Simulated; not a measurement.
**Ni3P: one candidate structure**

Where does Ni3P go from the start given, structure listed in a database for this formula (I-4, No. 82)?

Program: an electronic-structure code. Level of theory: DFT PBE, scalar-relativistic, plane waves, PAW. These are calculated values, not measurements.

## 1. The structure to begin with

The structure is tetragonal, space group I-4 (No. 82). Conventional cell: a = 8.863 Å, b = 8.863 Å, c = 4.324 Å, α = 90.00°, β = 90.00°, γ = 90.00°. Ni (site symmetry 1) is surrounded by 4 P at 2.26 to 2.33 Å and 7 Ni at 2.45 to 2.62 Å. Around Ni (site symmetry 1) lie 3 P at 2.19 to 2.30 Å and 10 Ni at 2.45 to 2.79 Å. Around Ni (site symmetry 1) lie 2 P at 2.19 to 2.24 Å and 12 Ni at 2.41 to 2.89 Å. P (site symmetry 1) has 9 Ni at 2.19 to 2.33 Å as nearest neighbours.

Coordinates:

```xyz
16
Lattice="-4.4317 4.4317 2.1621 4.4317 -4.4317 2.1621 4.4317 4.4317 -2.1621" Properties=species:S:1:pos:R:3 pbc="T T T"
Ni    1.1904    4.1425    2.2644
Ni    4.1425   -1.1904    2.0598
Ni    0.2892    5.6221   -0.1023
Ni    3.2413    0.2892    0.1023
Ni    2.9480    2.4749   -1.1003
Ni    2.4749    5.9154    1.1003
Ni    1.9568   -1.4837    3.2624
Ni    1.4837    1.9568    1.0618
Ni    3.7484    3.4378    1.1182
Ni    3.4378    5.1151   -1.1182
Ni    0.9939   -0.6834    1.0439
Ni    0.6834    0.9939    3.2803
P     1.9047    3.9981    0.0823
P    -0.4337    2.5270    2.0798
P     4.8654    1.9047   -0.0823
P     2.5270    0.4337    2.2444
```

## 2. Probe: one point at the start

Input file input.yaml:

```yaml
crystal:
  lattice:
    - [-4.4317415685, 4.4317415685, 2.1621005865]
    - [4.4317415685, -4.4317415685, 2.1621005865]
    - [4.4317415685, 4.4317415685, -2.1621005865]
  atoms:
    - { symbol: Ni, position: [0.99103701, 0.65797053, 0.60167533], spin: 2.0 }
    - { symbol: Ni, position: [0.34202947, 0.9437048, 0.33306649], spin: 2.0 }
    - { symbol: Ni, position: [0.61063832, 0.00896299, 0.66693351], spin: 2.0 }
    - { symbol: Ni, position: [0.0562952, 0.38936168, 0.39832467], spin: 2.0 }
    - { symbol: Ni, position: [0.02477198, 0.07815211, 0.61182868], spin: 2.0 }
    - { symbol: Ni, position: [0.9218479, 0.53367658, 0.94661988], spin: 2.0 }
    - { symbol: Ni, position: [0.5870567, 0.97522802, 0.05338012], spin: 2.0 }
    - { symbol: Ni, position: [0.46632342, 0.4129433, 0.38817132], spin: 2.0 }
    - { symbol: Ni, position: [0.64644447, 0.68148506, 0.81076427], spin: 2.0 }
    - { symbol: Ni, position: [0.31851494, 0.12927921, 0.96495942], spin: 2.0 }
    - { symbol: Ni, position: [0.1643198, 0.35355553, 0.03504058], spin: 2.0 }
    - { symbol: Ni, position: [0.87072078, 0.8356802, 0.18923573], spin: 2.0 }
    - { symbol: P, position: [0.47011163, 0.23393622, 0.66597117] }
    - { symbol: P, position: [0.76606378, 0.43203495, 0.23617541] }
    - { symbol: P, position: [0.19585954, 0.52988837, 0.76382459] }
    - { symbol: P, position: [0.56796505, 0.80414046, 0.33402883] }
basis:
  ecutwfc: 420
kpoints:
  mp_grid: { grid: [6, 6, 6] }
hamiltonian:
  xc: pbe
scf:
  occupations: { method: gaussian, width: 0.1 }
  lower_state_search: "off"
output:
  forces: true
  stress: true
  eigenvalues: true
  populations: true
magnetization:
  spin_polarized: true
```

Run with:

```sh
$ dft run input.yaml --threads 8 --pin off --max-ram 20480MiB --backend cpu --events-out ev --progress --plain --runs-dir out
```

Log, shortened:

```text
[...]
SCF converged after 18 iterations
Magnetization: 0.0000 μB (118.0000 up, 118.0000 down)
Absolute magnetization: 0.0000 μB (∫|ρ↑−ρ↓|, with the PAW one-centre terms)
Spin contamination: 0.0000 ħ² per cell (⟨S²⟩ above its minimum at these occupations)
[...]
Free energy (F): -73106.423438 eV
[...]
E sigma→0 (E₀):  -73106.398747 eV
Entropy (-TS):   -0.049383 eV (-3.086 meV/atom)
Fermi energy:    18.269558 eV
[...]
--- Forces (eV/Å), atoms counted from 1 ---
  atom   1  Ni     0.03594493    -0.02410697     0.00716821
  atom   2  Ni    -0.02410697    -0.03594493    -0.00716821
  atom   3  Ni     0.02410697     0.03594493    -0.00716821
  atom   4  Ni    -0.03594493     0.02410697     0.00716821
  atom   5  Ni    -0.09027600     0.04474674    -0.03644437
  atom   6  Ni     0.04474674     0.09027600     0.03644437
  atom   7  Ni    -0.04474674    -0.09027600     0.03644437
  atom   8  Ni     0.09027600    -0.04474674    -0.03644437
[...]
--- Stress (GPa, compression-positive) ---
        7.544774      -0.000000       0.000000
        0.000000       7.544774       0.000000
        0.000000       0.000000       7.935283
  P = ⅓ Tr σ = 7.6749 GPa (76.749 kbar)
--- Band table (eV; the first three rows and the last of 72) ---
[...]
--- Löwdin populations: 16 sites ---
  site symbol       q [e]    m [muB]
     0     Ni     17.5997     0.0000
     1     Ni     17.5997     0.0000
     2     Ni     17.5997     0.0000
     3     Ni     17.5997     0.0000
     4     Ni     17.6537     0.0000
     5     Ni     17.6537     0.0000
     6     Ni     17.6537     0.0000
     7     Ni     17.6537     0.0000
     8     Ni     17.6939     0.0000
     9     Ni     17.6939     0.0000
    10     Ni     17.6939     0.0000
    11     Ni     17.6939     0.0000
    12      P      5.2605     0.0000
    13      P      5.2605     0.0000
    14      P      5.2605     0.0000
    15      P      5.2605     0.0000
  spilling = 0.013426 (of n_electrons = 236.000000)
```

It took 74 s on 8 threads of Arm Neoverse V1, shared host; peak memory 2.1 GiB.

Per atom:

```
atom  Löwdin electrons
 Ni1             17.60
 Ni2             17.60
 Ni3             17.60
 Ni4             17.60
 Ni5             17.65
 Ni6             17.65
 Ni7             17.65
 Ni8             17.65
 Ni9             17.69
Ni10             17.69
Ni11             17.69
Ni12             17.69
 P13              5.26
 P14              5.26
 P15              5.26
 P16              5.26
```

The Löwdin counts miss 3.17 of the 236 electrons, which the atomic orbitals do not span, so they are no charges.

Read-out: pressure 7.7 GPa, largest force 0.11 eV/Å, gap on this mesh none (metal). Stress or forces are large, so a loose relaxation on a coarse mesh comes first.

## 3. Rough relaxation on the coarse mesh

Input file input.yaml:

```yaml
crystal:
  lattice:
    - [-4.4317415685, 4.4317415685, 2.1621005865]
    - [4.4317415685, -4.4317415685, 2.1621005865]
    - [4.4317415685, 4.4317415685, -2.1621005865]
  atoms:
    - { symbol: Ni, position: [0.99103701, 0.65797053, 0.60167533] }
    - { symbol: Ni, position: [0.34202947, 0.9437048, 0.33306649] }
    - { symbol: Ni, position: [0.61063832, 0.00896299, 0.66693351] }
    - { symbol: Ni, position: [0.0562952, 0.38936168, 0.39832467] }
    - { symbol: Ni, position: [0.02477198, 0.07815211, 0.61182868] }
    - { symbol: Ni, position: [0.9218479, 0.53367658, 0.94661988] }
    - { symbol: Ni, position: [0.5870567, 0.97522802, 0.05338012] }
    - { symbol: Ni, position: [0.46632342, 0.4129433, 0.38817132] }
    - { symbol: Ni, position: [0.64644447, 0.68148506, 0.81076427] }
    - { symbol: Ni, position: [0.31851494, 0.12927921, 0.96495942] }
    - { symbol: Ni, position: [0.1643198, 0.35355553, 0.03504058] }
    - { symbol: Ni, position: [0.87072078, 0.8356802, 0.18923573] }
    - { symbol: P, position: [0.47011163, 0.23393622, 0.66597117] }
    - { symbol: P, position: [0.76606378, 0.43203495, 0.23617541] }
    - { symbol: P, position: [0.19585954, 0.52988837, 0.76382459] }
    - { symbol: P, position: [0.56796505, 0.80414046, 0.33402883] }
basis:
  ecutwfc: 420
kpoints:
  mp_grid: { grid: [4, 4, 4] }
hamiltonian:
  xc: pbe
scf:
  occupations: { method: gaussian, width: 0.1 }
  lower_state_search: "off"
output:
  forces: true
  stress: true
  eigenvalues: true
relax:
  adjacent_minimum: "off"
  f_tol: 0.04
  max_steps: 70
  cell: { stress_tol: 0.4 }
```

Run with:

```sh
$ dft run input.yaml --threads 8 --pin off --max-ram 20480MiB --backend cpu --events-out ev --progress --plain --runs-dir out
```

Log:

```text
Warning: RAYON_NUM_THREADS=8 ignored (pool sized by the plan → 8); use --threads N
Engine: dft, aarch64-unknown-linux-gnu
Pseudopotentials: kind: paw
Pseudopotential: Ni, paw, valence charge 18, recommended cutoff 420 eV (normal), Ni.paw
Pseudopotential: P, paw, valence charge 5, recommended cutoff 420 eV (normal), P.paw
Functional definition: PBE
  parameter kappa = 0.804
  parameter beta = 0.06672455060314922
  exchange = pbe_x(kappa = kappa, mu = beta*pi^2/3)
  correlation = pbe_c(beta = beta)
Crystal: 16 atoms, lattice volume = 169.858 Å³
Basis set: ecut = 420 eV, 3339 PW (Γ), exchange–correlation on 90×90×90 points (8 copies of the dense FFT grid, shifted against one another)
Bands: 142, of which v1, the nominal top of the filled ones, is band 118 counted from 1 (117 counted from 0)
Symmetry: 4 space group operations
Space group: I-4 (ITA 82), of the structure as read, at distance tolerance 5.5e-5 Å
k-points: 14 of 64 (time reversal used)
Non-local potential: Ni, projectors of the file, l = 0: 3, l = 1: 2, l = 2: 3, l = 3: 1
Non-local potential: P, projectors of the file, l = 0: 2, l = 1: 2, l = 2: 2
PAW form: soft (Blöchl's): semilocal exchange-correlation on the pseudo side does not see the compensation charge
PAW one-centre angular grid: Ni, 590 points (default); XC on 64 Gauss nodes
PAW one-centre angular grid: P, 110 points (default); XC on 64 Gauss nodes
Initial density: superposition of atomic densities (neutral atoms: chi_scale 0, normalization atom), corrected by the library's trained network
Initial wavefunctions: pseudopotential atomic-orbital guess
Functional: x = pbe(κ = 0.804, μ = 0.2195149727645171), c = pbe(β = 0.06672455060314922)
SCF iter   1: F=—  HF=-73106.452286 eV  |F-HF|=—  |Δ(HF+E_count)|=         —  Δρ=7.33e-3  dr2=4.71e-2  ethr=1.77e-3  ⟨swp⟩=5.0  Hψ=6983  notcnv=0  defer=22
preconditioner: auto → Kerker (q_TF=auto, 2.882 Å⁻¹)  [metal: Δε(μ)=0.033 eV  Ē_g=7.841 eV  σ=0.100 eV  W_gap=0.18  n_scr=56 (ndim 8)  ℏωp=33.7 eV  f_vac=0.000  D(μ)=9.12/eV (n_scr^D=86)]
SCF iter   2: F=—  HF=-73106.444856 eV  |F-HF|=—  |Δ(HF+E_count)|=   7.43e-3  Δρ=3.34e-3  dr2=1.19e-2  ethr=2.00e-5  ⟨swp⟩=2.0  Hψ=3193  notcnv=0  defer=79
SCF iter   3: F=—  HF=-73106.444192 eV  |F-HF|=—  |Δ(HF+E_count)|=   6.65e-4  Δρ=6.96e-4  dr2=1.33e-3  ethr=5.03e-6  ⟨swp⟩=2.4  Hψ=2645  notcnv=0  defer=79
SCF iter   4: F=—  HF=-73106.444112 eV  |F-HF|=—  |Δ(HF+E_count)|=   7.94e-5  Δρ=2.50e-4  dr2=1.98e-4  ethr=5.62e-7  ⟨swp⟩=2.1  Hψ=2521  notcnv=0  defer=79
SCF iter   5: F=—  HF=-73106.444086 eV  |F-HF|=—  |Δ(HF+E_count)|=   2.59e-5  Δρ=1.96e-4  dr2=6.36e-5  ethr=8.37e-8  ⟨swp⟩=2.0  Hψ=2974  notcnv=0  defer=79
SCF iter   6: F=—  HF=-73106.444083 eV  |F-HF|=—  |Δ(HF+E_count)|=   3.84e-6  Δρ=3.49e-5  dr2=4.82e-6  ethr=2.70e-8  ⟨swp⟩=2.0  Hψ=2357  notcnv=0  defer=79
SCF iter   7: F=—  HF=-73106.444082 eV  |F-HF|=—  |Δ(HF+E_count)|=   3.40e-7  Δρ=1.35e-5  dr2=6.20e-7  ethr=2.04e-9  ⟨swp⟩=2.1  Hψ=2864  notcnv=0  defer=79
SCF iter   8: F=-73106.444082 eV  HF=-73106.444082 eV  |F-HF|=5.93e-8  |Δ(HF+E_count)|=   4.64e-8  Δρ=4.64e-6  dr2=5.10e-8  ethr=4.24e-11  ⟨swp⟩=9.4  Hψ=9407  notcnv=0
SCF 1 converged in 8 iterations: F = -73106.444082 eV  dr2 = 5.10e-8
relax step   1: F+E_penalty+E_count = -73106.44408219 eV  Δ(F+E_penalty+E_count) = +0.000e0 eV  max|allowed force component| = 9.952e-2 eV/Å  Δτ_max = 0.0000 Å  P = +7.656 GPa  Ω = 169.858 Å³  (8 SCF iters, dr2 threshold 1.00e-7 eV, accepted)
[... 12 lines left out ...]
relax step   2: F+E_penalty+E_count = -73106.54668710 eV  Δ(F+E_penalty+E_count) = -1.026e-1 eV  max|allowed force component| = 6.620e-2 eV/Å  Δτ_max = 0.0030 Å  P = +3.684 GPa  Ω = 172.811 Å³  energy of the carried Pulay correction = -1.198e-3 eV  (6 SCF iters, dr2 threshold 1.60e-6 eV, accepted)
[... 12 lines left out ...]
relax step   3: F+E_penalty+E_count = -73106.58020909 eV  Δ(F+E_penalty+E_count) = -3.352e-2 eV  max|allowed force component| = 1.792e-2 eV/Å  Δτ_max = 0.0035 Å  P = +0.224 GPa  Ω = 175.603 Å³  energy of the carried Pulay correction = -2.311e-3 eV  (6 SCF iters, dr2 threshold 1.60e-6 eV, accepted)
[... 11 lines left out ...]
relax step   4: F+E_penalty+E_count = -73106.58230249 eV  Δ(F+E_penalty+E_count) = -2.093e-3 eV  max|allowed force component| = 1.771e-2 eV/Å  Δτ_max = 0.0000 Å  P = +0.218 GPa  Ω = 175.603 Å³  stress off target by 2.96e-1 GPa  SCF on the basis re-selected at this cell (its energy is not comparable with the rows above)  (6 SCF iters)
basis re-selected at this cell: Δ(F+E_penalty+E_count) = -2.093e-3 eV, ΔP = -0.007 GPa vs the last step (what re-selecting the basis moved, of the pressure what is left beyond the Pulay correction that the steps carried, after the strain that the cell walked since its last selection, with what the two solves' SCF thresholds leave and, on support functions, any second-order correction that the steps lacked; it is no measure of the basis error at this ecutwfc). This SCF's stress stands 2.96e-1 GPa from its target on what of the cell is left free (relax.cell.stress_tol is 4.00e-1 GPa) and its largest allowed force component is 1.77e-2 eV/Å (relax.f_tol is 4.00e-2 eV/Å): within both
SCF converged after 6 iterations
Free energy (F): -73106.582302 eV
Harris-Foulkes:  -73106.582302 eV  (|F-HF|=8.44e-10)
Internal energy: -73106.535098 eV  (E = F + TS)
E sigma→0 (E₀):  -73106.558700 eV
Entropy (-TS):   -0.047204 eV (-2.950 meV/atom)
Fermi energy:    17.508899 eV
--- Per-component energies (eV) ---
  E_band       = -3383.159882
  E_kinetic    = 3713.075195
  E_local      = -45407.435342  (includes V_loc(G=0)·N_el)
  E_nonlocal   = 7794.945159
  E_hartree    = 19244.240562
  E_xc         = -1275.219858
  E_vxc        = -1571.349459  (∫ρ·V_xc dr)
  E_paw        = -21870.469883  (= ΣΔE_a)
  E_vpaw       = -6400.884494  (= ΣTr[D̂ρ^β])
  E_aug_tail   = 0.005997  (compensation charges beyond the density's cutoff)
  E_ewald      = -35305.676928
  E_smearing   = -0.047204  (= −TS)
  E_closure    = -0.000000  (closes the sum)
  Σ components = -73106.582302   (vs F -73106.582302, Δ=0.00e0)
--- Forces (eV/Å), atoms counted from 1 ---
  atom   1  Ni     0.01205927    -0.00442596     0.00161687
  atom   2  Ni    -0.00442596    -0.01205927    -0.00161687
  atom   3  Ni     0.00442596     0.01205927    -0.00161687
  atom   4  Ni    -0.01205927     0.00442596     0.00161687
  atom   5  Ni    -0.01771104     0.01125103    -0.00165812
  atom   6  Ni     0.01125103     0.01771104     0.00165812
  atom   7  Ni    -0.01125103    -0.01771104     0.00165812
  atom   8  Ni     0.01771104    -0.01125103    -0.00165812
  atom   9  Ni     0.00713707     0.00649362     0.01472572
  atom  10  Ni     0.00649362    -0.00713707    -0.01472572
  atom  11  Ni    -0.00649362     0.00713707    -0.01472572
  atom  12  Ni    -0.00713707    -0.00649362     0.01472572
  atom  13  P     -0.00857021     0.00756691    -0.00007350
  atom  14  P      0.00756691     0.00857021     0.00007350
  atom  15  P     -0.00756691    -0.00857021     0.00007350
  atom  16  P      0.00857021    -0.00756691    -0.00007350
  max |Σ_I F_I| component: 1.18e-16 eV/Å
--- Stress (GPa, compression-positive) ---
        0.178748       0.000000       0.000000
       -0.000000       0.178748       0.000000
        0.000000       0.000000       0.295796
  P = ⅓ Tr σ = 0.2178 GPa (2.178 kbar)
--- Band table (eV; the first three rows and the last of 14) ---
  k-point 0: bands = ["-85.9240", "-85.9178", "-85.9148", "-85.9148", "-85.7292", "-85.7291", "-85.7253", "-85.7253", "-85.5108", "-85.5063", "-85.5015", "-85.5015", "-46.4803", "-46.4497", "-46.4497", "-46.4322", "-46.3496", "-46.3488", "-46.3488", "-46.3242", "-46.3040", "-46.2965", "-46.2965", "-46.2898", "-46.2805", "-46.2764", "-46.2250", "-46.2250", "-46.1509", "-46.1508", "-46.1508", "-46.1508", "-46.0992", "-46.0992", "-46.0986", "-46.0866", "-45.9797", "-45.9646", "-45.9646", "-45.9574", "-45.9206", "-45.9126", "-45.9126", "-45.9072", "-45.7615", "-45.7470", "-45.6907", "-45.6907", "3.4543", "5.2001", "5.2001", "5.8327", "9.5463", "9.8744", "10.9489", "10.9489", "11.8151", "11.8151", "12.0294", "12.4113", "12.4672", "12.4817", "12.4817", "12.6631", "13.3761", "13.7961", "13.8400", "13.9625", "13.9625", "13.9703", "14.1445", "14.2063", "14.2063", "14.3579", "14.3579", "14.4902", "14.6757", "14.6840", "14.6950", "14.6950", "14.7054", "14.9559", "15.0582", "15.0635", "15.1949", "15.1949", "15.3021", "15.3021", "15.3877", "15.5192", "15.6036", "15.7598", "15.7641", "15.7641", "15.8439", "15.9698", "16.0227", "16.0227", "16.0438", "16.2194", "16.2194", "16.2404", "16.2531", "16.4317", "16.4759", "16.4759", "16.5691", "16.5933", "16.6719", "16.6719", "16.7991", "16.9686", "17.0085", "17.0085", "17.0688", "17.5595", "17.5851", "17.5851", "18.0109", "18.0109", "18.2775", "18.3685", "18.4175", "18.4175", "18.9921", "20.8187", "20.9315", "20.9315", "21.7106", "21.9976", "23.0469", "23.4991", "23.5544", "23.5544", "23.8386", "24.1619", "24.1619", "24.4609", "24.8418", "24.8418", "25.1572", "25.1572"]
[... 3 lines left out ...]
--- Relaxed structure (3 steps of the walk, 3 accepted, 1 SCFs on fresh bases) ---
  F+E_penalty+E_count = -73106.58230249 eV   max|allowed force component| = 1.771e-2 eV/Å   (the final SCF, on the basis selected at the relaxed cell)
  cell:  # Å, volume = 175.6030 Å³
    - [-4.479676306912451, 4.479676306912451, 2.1876536628692644]
    - [4.479676306912451, -4.479676306912451, 2.1876536628692644]
    - [4.479676306912451, 4.479676306912451, -2.1876536628692644]
  atoms:
    - { symbol: Ni, position: [0.9915793652521105, 0.6586599170980693, 0.6018600845549362] }
    - { symbol: Ni, position: [0.34134008290193063, 0.9432001674568669, 0.3329194481540413] }
    - { symbol: Ni, position: [0.6102807193028256, 0.00842063474788915, 0.6670805518459584] }
    - { symbol: Ni, position: [0.05679983254313303, 0.38971928069717443, 0.39813991544506355] }
    - { symbol: Ni, position: [0.025574184524144616, 0.07840096180043354, 0.6115431363556085] }
    - { symbol: Ni, position: [0.9215990381995665, 0.533142174555175, 0.947173222723711] }
    - { symbol: Ni, position: [0.5859689518314641, 0.9744258154758554, 0.052826777276288955] }
    - { symbol: Ni, position: [0.4668578254448249, 0.4140310481685359, 0.38845686364439136] }
    - { symbol: Ni, position: [0.6455365696152013, 0.6808191193682503, 0.8107145823666222] }
    - { symbol: Ni, position: [0.3191808806317496, 0.1298954629983719, 0.964717450246951] }
    - { symbol: Ni, position: [0.16517801275142077, 0.3544634303847985, 0.03528254975304894] }
    - { symbol: Ni, position: [0.870104537001628, 0.834821987248579, 0.18928541763337772] }
    - { symbol: P, position: [0.4708317188457374, 0.23420794314882304, 0.6658602079027127] }
    - { symbol: P, position: [0.7657920568511769, 0.4316522647538897, 0.2366237756969144] }
    - { symbol: P, position: [0.1950284890569753, 0.5291682811542624, 0.7633762243030856] }
    - { symbol: P, position: [0.5683477352461103, 0.8049715109430245, 0.3341397920972873] }
```

Wall time 28 s (8 threads of Arm Neoverse V1, shared host); peak memory 1.3 GiB.

Step by step:

```csv
step,energy from step 1 (eV/cell),largest force component (eV/Å),pressure (GPa),volume (Å³)
1,0.0000,0.0995,7.66,169.86
2,-0.1026,0.0662,3.68,172.81
3,-0.1361,0.0179,0.22,175.60
4,-0.1382,0.0177,0.22,175.60
```

Step 1 is the start. Step 4 repeats the geometry before it on a plane-wave basis chosen anew for that cell, so its energy need not be comparable with the rows above.

Lengths and angles in the start's conventional setting:

|  | before | after | change |
| --- | --- | --- | --- |
| a (Å) | 8.863 | 8.959 | +1.1 % |
| b (Å) | 8.863 | 8.959 | +1.1 % |
| c (Å) | 4.324 | 4.375 | +1.2 % |
| volume (Å³/atom) | 10.62 | 10.98 | +3.4 % |
| shortest distance (Å) | 2.188 | 2.213 | +1.1 % |
| space group (0.01 Å) | I-4 | I-4 | same |

Forces and stress were held to the start's 4 operations: a distortion of lower symmetry was not tested.

(Part 1 of 2 ends here.)
